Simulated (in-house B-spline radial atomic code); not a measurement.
# Rf⁶²⁺: ionisation energy by several methods

How far do functionals differ on the ionisation energy of Rf⁶²⁺? Each run solves Rf⁶²⁺ and then the next ion ([Kr] 4d5).

Method: non-relativistic, several functionals, spin-polarised, exact exchange averaged over the configuration; spherical all-electron atom at the radial basis limit. Code: in-house B-spline radial atomic code version 1.

## Step 1: The system

| Item | Value |
| --- | --- |
| element | rutherfordium (Z = 104) |
| charge | +62 |
| electrons | 42 |
| configuration | [Kr] 4d6 |
| nucleus | point |

The outer shells:

[Kr] 4d6
```
[Kr] core
4d [↑↓][↑ ][↑ ][↑ ][↑ ]
```

Where spins are not typed, each open shell is filled with up spins first.

## Step 2: B3LYP, a global hybrid

Input settings:

```ini
Z = 104
electrons = 42.0
configuration = [Kr] 4d6
hamiltonian = nr
method = b3lyp
spin_polarised = True
exact_exchange = averaged over the configuration
```

Command:

```
> python run_scf.py task.json out
```

The settings of every run stand in task.json; they run in order.

The program writes no log. Results of the run, from its result record (rounded, main fields):

```text
{
  "status": "converged",
  "scf [iteration, energy, orbital gradient]": [
    [1, -31017.4631074, 15.8],
    [2, -31242.0884755, 2.18],
    [3, -31246.7180978, 0.935],
    [4, -31247.5575739, 0.4],
    [5, -31247.7367526, 0.0576],
    [6, -31247.7411865, 0.000218],
    [7, -31247.7411866, 2.23e-06],
    [8, -31247.7411866, 6.65e-08]
  ],
  "energy [hartree]": {"total": -31247.7411866, "kinetic": 31244.9062779, "nuclear": -67932.8917563, "coulomb": 5823.4432916, "exact_exchange": -75.9463768903, "xc": -307.252622912},
  "orbitals [hartree, bohr; first row names the columns]": [
    ["name", "occ", "eps", "<r>", "<r^2>", "<1/r>", "r_max", "density_at_nucleus", "spin_orbit_zeta"],
    ["1s up", 1.0, -4898.4301, 0.014528, 0.00028189, 103.43, 0.0096512, 354250.0, "-"],
    ["1s down", 1.0, -4898.4185, 0.014528, 0.00028188, 103.43, 0.0096512, 354250.0, "-"],
    ["2s up", 1.0, -979.44128, 0.060477, 0.0042809, 24.677, 0.052022, 40277.0, "-"],
    ["2s down", 1.0, -979.08671, 0.060475, 0.0042808, 24.679, 0.052017, 40286.0, "-"],
    ["2p up", 3.0, -955.26775, 0.050935, 0.003134, 24.719, 0.040206, "-", 111.94],
    ["2p down", 3.0, -954.96373, 0.050929, 0.0031333, 24.723, 0.040199, "-", 111.98],
    ["3s up", 1.0, -348.33322, 0.14702, 0.024569, 9.991, 0.1385, 9865.5, "-"],
    ["3s down", 1.0, -348.12745, 0.1469, 0.024526, 10.0, 0.13847, 9882.7, "-"],
    ["3p up", 3.0, -336.70244, 0.13886, 0.022227, 9.9533, 0.12938, "-", 26.867],
    ["3p down", 3.0, -336.51002, 0.13875, 0.022189, 9.9595, 0.12937, "-", 26.896],
    ["3d up", 5.0, -315.41351, 0.11962, 0.016554, 9.8865, 0.10021, "-", 4.5793],
    ["3d down", 5.0, -315.12878, 0.11964, 0.016557, 9.8835, 0.10029, "-", 4.5744],
    ["4s up", 1.0, -169.16766, 0.28461, 0.090891, 5.091, 0.28293, 3396.3, "-"],
    ["4s down", 1.0, -168.49951, 0.28497, 0.091104, 5.0791, 0.28301, 3376.8, "-"],
    ["4p up", 3.0, -163.6725, 0.27953, 0.088283, 5.0431, 0.27719, "-", 9.1359],
    ["4p down", 3.0, -162.93404, 0.27992, 0.088514, 5.0311, 0.27729, "-", 9.0804],
    ["4d up", 5.0, -153.84164, 0.26622, 0.080899, 4.9473, 0.2602, "-", 1.5133],
    ["4d down", 1.0, -153.21906, 0.26642, 0.081042, 4.9451, 0.26024, "-", 1.5129]
  ],
  "sum_r [bohr^k]": {"-1": 653.2009, "1": 6.624168, "2": 1.573747},
  "density_at_nucleus [bohr^-3]": 815577.9,
  "spin_density_at_nucleus [bohr^-3]": -8.6391,
  "mass_velocity [hartree]": -10153.25,
  "darwin [hartree]": 7094.949,
  "radius_at_0.001 [bohr]": 0.7656,
  "radius_enclosing_fraction [bohr]": {"0.5": 0.1282, "0.9": 0.3234, "0.99": 0.4574},
  "slater [hartree]": {
    "F0(4p up,4p up)": 3.2038,
    "F2(4p up,4p up)": 1.6681,
    "F0(4p up,4p down)": 3.2016,
    "F2(4p up,4p down)": 1.6675,
    "F0(4p up,4d up)": 3.275,
    "F2(4p up,4d up)": 1.6673,
    "G1(4p up,4d up)": 1.985,
    "G3(4p up,4d up)": 1.2952,
    "F0(4p up,4d down)": 3.2738,
    "F2(4p up,4d down)": 1.6664,
    "F0(4p down,4p down)": 3.1994,
    "F2(4p down,4p down)": 1.667,
    "F0(4p down,4d up)": 3.2726,
    "F2(4p down,4d up)": 1.6666,
    "F0(4p down,4d down)": 3.2714,
    "F2(4p down,4d down)": 1.6657,
    "G1(4p down,4d down)": 1.9843,
    "G3(4p down,4d down)": 1.2942,
    "F0(4d up,4d up)": 3.3674,
    "F2(4d up,4d up)": 1.7179,
    "F4(4d up,4d up)": 1.1741,
    "F0(4d up,4d down)": 3.3661,
    "F2(4d up,4d down)": 1.7168,
    "F4(4d up,4d down)": 1.1731,
    "F0(4d down,4d down)": 3.3649,
    "F2(4d down,4d down)": 1.7158,
    "F4(4d down,4d down)": 1.1722
  },
  "ionisation_energy [hartree]": 154.442053
}
```

Run time: 0.56 s. Hardware: 1 thread, shared host.

The run also solves the next ion with the same method; the record keeps the difference, ionisation_energy. radius_at_0.001 is where the density falls to 0.001 electrons per bohr³.

Radial density 4πr²n(r) and radial functions P(r) = rR(r):

| r (bohr) | 4πr²n | 4p down | 4d down |
| --- | --- | --- | --- |
| 0.000989 | 8.161 | 0.0060 | 0.0000 |
| 0.00142 | 15.38 | 0.0122 | 0.0001 |
| 0.00205 | 28.13 | 0.0246 | 0.0004 |
| 0.00295 | 48.33 | 0.0485 | 0.0011 |
| 0.00424 | 76.49 | 0.0936 | 0.0032 |
| 0.00611 | 108.4 | 0.1759 | 0.0089 |
| 0.00879 | 131.7 | 0.3148 | 0.0242 |
| 0.0126 | 134.6 | 0.5238 | 0.0626 |
| 0.0182 | 127.2 | 0.7915 | 0.1558 |
| 0.0262 | 146.5 | 0.9991 | 0.3533 |
| 0.0377 | 189.4 | 0.8949 | 0.7079 |
| 0.0542 | 186.2 | 0.1982 | 1.1771 |
| 0.0780 | 166.4 | -0.9339 | 1.4429 |
| 0.112 | 180.7 | -1.3946 | 0.8875 |
| 0.162 | 104.9 | -0.0076 | -0.7422 |
| 0.233 | 76.73 | 1.9711 | -2.1420 |
| 0.335 | 51.20 | 1.9599 | -1.7971 |
| 0.482 | 5.283 | 0.6381 | -0.5807 |
| 0.693 | 0.04600 | 0.0585 | -0.0577 |
| 0.997 | 1.329e-05 | 0.0009 | -0.0011 |

Clear maxima of the radial density (full grid of the record): 0.011, 0.045, 0.11 bohr.

## Step 3: CAM-B3LYP, a range-separated hybrid

Settings: those of step 2 with these lines changed.

```diff
@@ -4,3 +4,3 @@
 hamiltonian = nr
-method = b3lyp
+method = camb3lyp
 spin_polarised = True
```

Result record:

```text
{
  "status": "converged",
  "iterations": 8,
  "energy [hartree]": {"total": -31248.6125989, "kinetic": 31246.2065334, "nuclear": -67934.2741807, "coulomb": 5823.46392972, "exact_exchange": -75.6582219581, "xc": -308.350659373},
  "orbitals [hartree, bohr; first row names the columns]": [
    ["name", "occ", "eps", "<r>"],
    ["1s up", 1.0, -4898.4491, 0.014528],
    ["1s down", 1.0, -4898.4384, 0.014527],
    ["2s up", 1.0, -979.43215, 0.060476],
    ["2s down", 1.0, -979.0792, 0.060474],
    ["2p up", 3.0, -955.25768, 0.050934],
    ["2p down", 3.0, -954.95705, 0.050928],
    ["3s up", 1.0, -348.36336, 0.14702],
    ["3s down", 1.0, -348.16121, 0.1469],
    ["3p up", 3.0, -336.73611, 0.13886],
    ["3p down", 3.0, -336.54694, 0.13875],
    ["3d up", 5.0, -315.4557, 0.11962],
    ["3d down", 5.0, -315.1743, 0.11964],
    ["4s up", 1.0, -169.22506, 0.28461],
    ["4s down", 1.0, -168.56015, 0.28497],
    ["4p up", 3.0, -163.73252, 0.27953],
    ["4p down", 3.0, -162.99959, 0.27991],
    ["4d up", 5.0, -153.90827, 0.26621],
    ["4d down", 1.0, -153.28442, 0.26642]
  ],
  "sum_r [bohr^k]": {"-1": 653.2142, "1": 6.624063, "2": 1.573695},
  "ionisation_energy [hartree]": 154.437751
}
```

Run time: 0.87 s. Hardware: 1 thread, shared host.

## Step 4: PBE0, a global hybrid

Settings: those of step 3 with these lines changed.

```diff
@@ -4,3 +4,3 @@
 hamiltonian = nr
-method = camb3lyp
+method = pbe0
 spin_polarised = True
```

Result record:

```text
{
  "status": "converged",
  "iterations": 8,
  "energy [hartree]": {"total": -31247.20745, "kinetic": 31244.7063222, "nuclear": -67932.6076715, "coulomb": 5823.27656709, "exact_exchange": -94.9342396917, "xc": -287.648427968},
  "orbitals [hartree, bohr; first row names the columns]": [
    ["name", "occ", "eps", "<r>"],
    ["1s up", 1.0, -4899.8217, 0.014528],
    ["1s down", 1.0, -4899.8106, 0.014528],
    ["2s up", 1.0, -980.05622, 0.060476],
    ["2s down", 1.0, -979.68495, 0.060474],
    ["2p up", 3.0, -955.7879, 0.050938],
    ["2p down", 3.0, -955.46616, 0.050931],
    ["3s up", 1.0, -348.63274, 0.147],
    ["3s down", 1.0, -348.42261, 0.14687],
    ["3p up", 3.0, -336.96183, 0.13885],
    ["3p down", 3.0, -336.76543, 0.13873],
    ["3d up", 5.0, -315.62991, 0.11961],
    ["3d down", 5.0, -315.32987, 0.11964],
    ["4s up", 1.0, -169.34475, 0.28456],
    ["4s down", 1.0, -168.64207, 0.28496],
    ["4p up", 3.0, -163.81988, 0.27951],
    ["4p down", 3.0, -163.03088, 0.27996],
    ["4d up", 5.0, -153.93416, 0.26626],
    ["4d down", 1.0, -153.29379, 0.26649]
  ],
  "sum_r [bohr^k]": {"-1": 653.1982, "1": 6.624189, "2": 1.573705},
  "ionisation_energy [hartree]": 154.434422
}
```

Run time: 0.73 s. Hardware: 1 thread, shared host.

## Step 5: All methods side by side

| method | rung | total energy (hartree) | ΔSCF (eV) | −ε highest (eV) | ΔSCF less tabulated (eV) |
| --- | --- | --- | --- | --- | --- |
| B3LYP | global hybrid | -31247.7412 | 4202.58 | 4169.30 (4d down) | -0.42 |
| PBE0 | global hybrid | -31247.2074 | 4202.37 | 4171.34 (4d down) | -0.63 |
| CAM-B3LYP | range-separated hybrid | -31248.6126 | 4202.47 | 4171.08 (4d down) | -0.53 |

**Reading.** The tabulated ionisation energy is 4203 ± 15 eV (tabulated theoretical; NIST Atomic Spectra Database). B3LYP comes nearest (-0.42 eV) and PBE0 is farthest (-0.63 eV, 0.015 %). The table's own uncertainty is as large as these misses, so the order means little. These runs lack relativity altogether, which can outweigh the gaps between the methods, so the nearest may be so by luck. These runs leave out relativity, which matters at this nuclear charge. Open shells are averaged (over orientations, and over spins where the run is restricted), while tables refer to the lowest levels.

Cost against accuracy (CPU time on one thread of a shared host; * marks runs that also wrote radial tables):

| method | CPU time | miss (eV) |
| --- | --- | --- |
| B3LYP* | 0.56 s | -0.42 |
| PBE0 | 0.73 s | -0.63 |
| CAM-B3LYP | 0.84 s | -0.53 |
